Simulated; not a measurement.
# The arsenic atom (quartet): density functionals in def2-QZVPP

Aim: run the arsenic atom (quartet) with a set of functionals in one basis and compare levels, spin and time.

Method: def2-QZVPP, all electrons in the functionals, frozen cores in the correlation of double hybrids and RPA; program: unnamed code, Gaussian basis.

To be run: SPW92, PBE, BLYP, revPBE, r2SCAN, B97M-V, PBE0, B3LYP, r2SCANh, r2SCAN0, BHLYP, CAM-B3LYP, wB97X-V, wB97M-V, HSE06, B2PLYP, PBE-QIDH.

## (1) The atom

A free atom, in its lowest state of this spin that the program finds. No spin-orbit coupling is included. The filled d shell of As may be among the frozen orbitals whatever the setting's name suggests; the logs give the count.

1 atom, charge 0, spin multiplicity 4.

No dispersion term is added; B97M-V, wB97X-V, wB97M-V hold VV10 nonlocal correlation. B3LYP takes the VWN-RPA correlation. HSE06 is the plane-wave form.

## (2) SPW92 (unrestricted)

Input file in.yaml:

```yaml
crystal:
  periodic: [false, false, false]
  atoms:
    - {symbol: As, position_ang: [0.000000, 0.000000, 0.000000]}
basis:
  gaussian: {orbitals: "def2-QZVPP.json"}
magnetization: {spin_polarized: true, initial_magnetization: 3}
hamiltonian: {xc: {name: SPW92}}
```

On the command line:

```sh
> dft run in.yaml --threads 1 --pin off --events-out ev --progress --plain --max-ram 2611MiB
```

What it wrote:

```text
Functional definition: SPW92
  name "SPW92"
  cite "Dirac, Proc. Camb. Phil. Soc. 26, 376 (1930) doi:10.1017/S0305004100016108"
  cite "Slater, Phys. Rev. 81, 385 (1951) doi:10.1103/PhysRev.81.385"
  cite "Perdew & Wang, Phys. Rev. B 45, 13244 (1992) doi:10.1103/PhysRevB.45.13244"
  exchange = slater_x
  correlation = pw_c
487 factors; their error is unknown
mean field evaluation 1: about -60750.8175 eV, gradient 1.1e1 eV
mean field evaluation 2: about -60750.8990 eV, gradient 9.8e0 eV
mean field evaluation 4: about -60750.9815 eV, gradient 2.0e-1 eV
mean field evaluation 8: about -60750.9787 eV, gradient 2.0e-5 eV
mean field -60750.97865907 eV, -2232.5572872286 hartree, gradient 1.9e-5 eV, S^2 3.750473; 0 other end points of the search recorded, 0 dependent functions left out
reference -60750.97868021 eV, -2232.5572880054 hartree; 18, 15 occupied and 71, 74 virtual orbitals, 487 factors
Total energy: -60750.97868021 eV, -2232.5572880054 hartree
```

Wall time 0.65 s (1 thread of Intel Xeon, shared host).

From the report: ⟨S²⟩ of the determinant 3.750 (pure quartet: 3.75).

## (3) PBE (unrestricted)

Edit in.yaml of step 2 so:

```diff
@@ -7,2 +7,3 @@
 magnetization: {spin_polarized: true, initial_magnetization: 3}
-hamiltonian: {xc: {name: SPW92}}
+hamiltonian: {xc: {name: PBE}}
+output: {orbitals: {seedname: orbitals}}
```

Same command.

What it wrote:

```text
Functional definition: PBE
  name "PBE"
  cite "Perdew, Burke & Ernzerhof, Phys. Rev. Lett. 77, 3865 (1996) doi:10.1103/PhysRevLett.77.3865"
  parent pbe
  parameter kappa = 0.804
  parameter beta = 0.06672455060314922
  exchange = pbe_x(kappa = kappa, mu = beta*pi^2/3)
  correlation = pbe_c(beta = beta)
487 factors; their error is unknown
mean field evaluation 1: about -60831.5234 eV, gradient 8.1e0 eV
mean field evaluation 2: about -60831.5980 eV, gradient 6.7e0 eV
mean field evaluation 4: about -60831.6419 eV, gradient 1.2e-1 eV
mean field evaluation 8: about -60831.6389 eV, gradient 5.5e-5 eV
mean field -60831.63893169 eV, -2235.5214975740 hartree, gradient 5.5e-5 eV, S^2 3.750613; 0 other end points of the search recorded, 0 dependent functions left out
reference -60831.63895932 eV, -2235.5214985892 hartree; 18, 15 occupied and 71, 74 virtual orbitals, 487 factors
Total energy: -60831.63895932 eV, -2235.5214985892 hartree
```

It took 0.95 s on 1 thread of Intel Xeon, shared host.

From the report: ⟨S²⟩ of the determinant 3.751 (pure quartet: 3.75).

## (4) BLYP (unrestricted)

Edit in.yaml of step 3 so:

```diff
@@ -7,3 +7,2 @@
 magnetization: {spin_polarized: true, initial_magnetization: 3}
-hamiltonian: {xc: {name: PBE}}
-output: {orbitals: {seedname: orbitals}}
+hamiltonian: {xc: {name: BLYP}}
```

Same command.

What it wrote:

```text
Functional definition: BLYP
  name "BLYP"
  cite "Becke, Phys. Rev. A 38, 3098 (1988) doi:10.1103/PhysRevA.38.3098"
  cite "Lee, Yang & Parr, Phys. Rev. B 37, 785 (1988) doi:10.1103/PhysRevB.37.785"
  parameter beta = 0.0042
  parameter a = 0.04918
  parameter b = 0.132
  parameter c = 0.2533
  parameter d = 0.349
  exchange = b88_x(beta = beta)
  correlation = lyp_c(a = a, b = b, c = c, d = d)
487 factors; their error is unknown
mean field evaluation 1: about -60842.0435 eV, gradient 8.9e0 eV
mean field evaluation 2: about -60842.1290 eV, gradient 7.6e0 eV
mean field evaluation 4: about -60842.1877 eV, gradient 1.1e-1 eV
mean field evaluation 8: about -60842.1848 eV, gradient 5.5e-4 eV
mean field -60842.18478090 eV, -2235.9090503840 hartree, gradient 2.3e-5 eV, S^2 3.750479; 0 other end points of the search recorded, 0 dependent functions left out
reference -60842.18498424 eV, -2235.9090578567 hartree; 18, 15 occupied and 71, 74 virtual orbitals, 487 factors
Total energy: -60842.18498424 eV, -2235.9090578567 hartree
```

Run time: 1 s. Hardware: 1 thread of Intel Xeon, shared host.

From the report: ⟨S²⟩ of the determinant 3.750 (pure quartet: 3.75).

## (5) revPBE (unrestricted)

Edit in.yaml of step 4 so:

```diff
@@ -7,2 +7,2 @@
 magnetization: {spin_polarized: true, initial_magnetization: 3}
-hamiltonian: {xc: {name: BLYP}}
+hamiltonian: {xc: {name: revPBE}}
```

The command is unchanged.

What it wrote:

```text
Functional definition: revPBE
  name "revPBE"
  cite "Zhang & Yang, Phys. Rev. Lett. 80, 890 (1998) doi:10.1103/PhysRevLett.80.890"
  cite "Perdew, Burke & Ernzerhof, Phys. Rev. Lett. 77, 3865 (1996) doi:10.1103/PhysRevLett.77.3865"
  parameter kappa = 1.245
  parameter beta = 0.06672455060314922
  exchange = pbe_x(kappa = kappa, mu = beta*pi^2/3)
  correlation = pbe_c(beta = beta)
487 factors; their error is unknown
mean field evaluation 1: about -60835.9728 eV, gradient 7.6e0 eV
mean field evaluation 2: about -60836.0447 eV, gradient 6.0e0 eV
mean field evaluation 4: about -60836.0810 eV, gradient 1.4e-1 eV
mean field evaluation 8: about -60836.0780 eV, gradient 8.2e-5 eV
mean field -60836.07799338 eV, -2235.6846300819 hartree, gradient 8.2e-5 eV, S^2 3.750744; 0 other end points of the search recorded, 0 dependent functions left out
reference -60836.07802747 eV, -2235.6846313347 hartree; 18, 15 occupied and 71, 74 virtual orbitals, 487 factors
Total energy: -60836.07802747 eV, -2235.6846313347 hartree
```

Wall time 0.86 s (1 thread of Intel Xeon, shared host).

From the report: ⟨S²⟩ of the determinant 3.751 (pure quartet: 3.75).

## (6) r2SCAN (unrestricted)

Edit in.yaml of step 5 so:

```diff
@@ -7,2 +7,2 @@
 magnetization: {spin_polarized: true, initial_magnetization: 3}
-hamiltonian: {xc: {name: revPBE}}
+hamiltonian: {xc: {name: r2SCAN}}
```

The command is unchanged.

What it wrote:

```text
Functional definition: r2SCAN
  name "r2SCAN"
  cite "Furness, Kaplan, Ning, Perdew & Sun, J. Phys. Chem. Lett. 11, 8208 (2020) doi:10.1021/acs.jpclett.0c02405"
  cite "Furness, Kaplan, Ning, Perdew & Sun, J. Phys. Chem. Lett. 11, 9248 (2020) doi:10.1021/acs.jpclett.0c03077"
  parent r2scan
  parameter k0 = 0.174
  parameter k1 = 0.065
  parameter a1 = 4.9479
  exchange = r2scan_x(k0 = k0, k1 = k1, a1 = a1)
  correlation = r2scan_c
487 factors; their error is unknown
mean field evaluation 1: about -60840.4371 eV, gradient 5.3e0 eV
mean field evaluation 2: about -60840.5069 eV, gradient 2.7e0 eV
mean field evaluation 4: about -60840.5166 eV, gradient 2.5e-1 eV
mean field evaluation 8: about -60840.5130 eV, gradient 2.6e-3 eV
mean field -60840.51304036 eV, -2235.8476150524 hartree, gradient 1.9e-5 eV, S^2 3.750734; 0 other end points of the search recorded, 0 dependent functions left out
reference -60840.51305121 eV, -2235.8476154512 hartree; 18, 15 occupied and 71, 74 virtual orbitals, 487 factors
Total energy: -60840.51305121 eV, -2235.8476154512 hartree
```

Run time: 2.1 s. Hardware: 1 thread of Intel Xeon, shared host.

From the report: ⟨S²⟩ of the determinant 3.751 (pure quartet: 3.75).

## (7) B97M-V (unrestricted)

Edit in.yaml of step 6 so:

```diff
@@ -7,2 +7,2 @@
 magnetization: {spin_polarized: true, initial_magnetization: 3}
-hamiltonian: {xc: {name: r2SCAN}}
+hamiltonian: {xc: {name: B97M-V}}
```

Same command.

What it wrote, shortened:

```text
Functional definition: B97M-V
  name "B97M-V"
  cite "Mardirossian & Head-Gordon, J. Chem. Phys. 142, 074111 (2015) doi:10.1063/1.4907719"
  cite "Becke, J. Chem. Phys. 107, 8554 (1997) doi:10.1063/1.475007"
  cite "Vydrov & Van Voorhis, J. Chem. Phys. 133, 244103 (2010) doi:10.1063/1.3521275"
  # Of w^i u^j: cxij and so on, Table III.
[...]
  gx(w, u) = cx00 + cx01*u + cx02*u^2 + (cx10 + cx11*u)*w
  gss(w, u) = css00 + css02*u^2 + css10*w + (css32*w^3 + css42*w^4)*u^2
  gos(w, u) = cos00 + cos01*u + cos03*u^3 + cos10*w + cos32*w^3*u^2
[...]
      + integral(e_c_pw_mod_opposite_spin*gos(b97_w_opposite, b97_u_opposite)) + vv10(b, c)
487 factors; their error is unknown
[...]
mean field -60829.34867856 eV, -2235.4373323237 hartree, gradient 2.6e-5 eV, S^2 3.752583; 0 other end points of the search recorded, 0 dependent functions left out
reference -60829.34871816 eV, -2235.4373337790 hartree; 18, 15 occupied and 71, 74 virtual orbitals, 487 factors
Total energy: -60829.34871816 eV, -2235.4373337790 hartree
```

Wall time 2.7 s (1 thread of Intel Xeon, shared host).

From the report: ⟨S²⟩ of the determinant 3.753 (pure quartet: 3.75).

## (8) PBE0 (unrestricted)

Edit in.yaml of step 7 so:

```diff
@@ -7,2 +7,3 @@
 magnetization: {spin_polarized: true, initial_magnetization: 3}
-hamiltonian: {xc: {name: B97M-V}}
+hamiltonian: {xc: {name: PBE0}}
+output: {orbitals: {seedname: orbitals}}
```

Same command.

What it wrote:

```text
Functional definition: PBE0
  name "PBE0"
  cite "Adamo & Barone, J. Chem. Phys. 110, 6158 (1999) doi:10.1063/1.478522"
  cite "Perdew, Burke & Ernzerhof, Phys. Rev. Lett. 77, 3865 (1996) doi:10.1103/PhysRevLett.77.3865"
  parent pbe
  parameter a = 0.25
  parameter kappa = 0.804
  parameter beta = 0.06672455060314922
  exchange = (1 - a)*pbe_x(kappa = kappa, mu = beta*pi^2/3) + a*exact_x
  correlation = pbe_c(beta = beta)
556 factors; their error is unknown
mean field evaluation 1: about -60833.2390 eV, gradient 4.6e0 eV
mean field evaluation 2: about -60833.2836 eV, gradient 2.3e0 eV
mean field evaluation 4: about -60833.2891 eV, gradient 1.5e-1 eV
mean field evaluation 8: about -60833.4301 eV, gradient 2.4e-3 eV
mean field -60833.43006473 eV, -2235.5873204990 hartree, gradient 9.9e-6 eV, S^2 3.750630; 0 other end points of the search recorded, 0 dependent functions left out
reference -60833.43008507 eV, -2235.5873212463 hartree; 18, 15 occupied and 71, 74 virtual orbitals, 556 factors
Total energy: -60833.43008507 eV, -2235.5873212463 hartree
```

Run time: 1.5 s. Hardware: 1 thread of Intel Xeon, shared host.

From the report: ⟨S²⟩ of the determinant 3.751 (pure quartet: 3.75).

## (9) B3LYP (unrestricted)

Edit in.yaml of step 8 so:

```diff
@@ -7,3 +7,2 @@
 magnetization: {spin_polarized: true, initial_magnetization: 3}
-hamiltonian: {xc: {name: PBE0}}
-output: {orbitals: {seedname: orbitals}}
+hamiltonian: {xc: {name: B3LYP}}
```

The command is unchanged.

What it wrote:

```text
Functional definition: B3LYP
  name "B3LYP"
  cite "Stephens, Devlin, Chabalowski & Frisch, J. Phys. Chem. 98, 11623 (1994) doi:10.1021/j100096a001"
  cite "Becke, Phys. Rev. A 38, 3098 (1988) doi:10.1103/PhysRevA.38.3098"
  cite "Lee, Yang & Parr, Phys. Rev. B 37, 785 (1988) doi:10.1103/PhysRevB.37.785"
  cite "Vosko, Wilk & Nusair, Can. J. Phys. 58, 1200 (1980) doi:10.1139/p80-159"
  parameter a0 = 0.2
  parameter ax = 0.72
  parameter ac = 0.81
  exchange = (1 - a0 - ax)*slater_x + ax*b88_x + a0*exact_x
  correlation = (1 - ac)*vwn_rpa_c + ac*lyp_c
529 factors; their error is unknown
mean field evaluation 1: about -60841.7186 eV, gradient 5.7e0 eV
mean field evaluation 2: about -60841.7757 eV, gradient 3.5e0 eV
mean field evaluation 4: about -60841.7880 eV, gradient 1.2e-1 eV
mean field evaluation 8: about -60841.8998 eV, gradient 1.5e-3 eV
mean field -60841.89984967 eV, -2235.8985793545 hartree, gradient 7.8e-6 eV, S^2 3.750494; 0 other end points of the search recorded, 0 dependent functions left out
reference -60841.89999769 eV, -2235.8985847939 hartree; 18, 15 occupied and 71, 74 virtual orbitals, 529 factors
Total energy: -60841.89999769 eV, -2235.8985847939 hartree
```

It took 1.5 s on 1 thread of Intel Xeon, shared host.

From the report: ⟨S²⟩ of the determinant 3.750 (pure quartet: 3.75).

(Continued in part 2 of 2.)
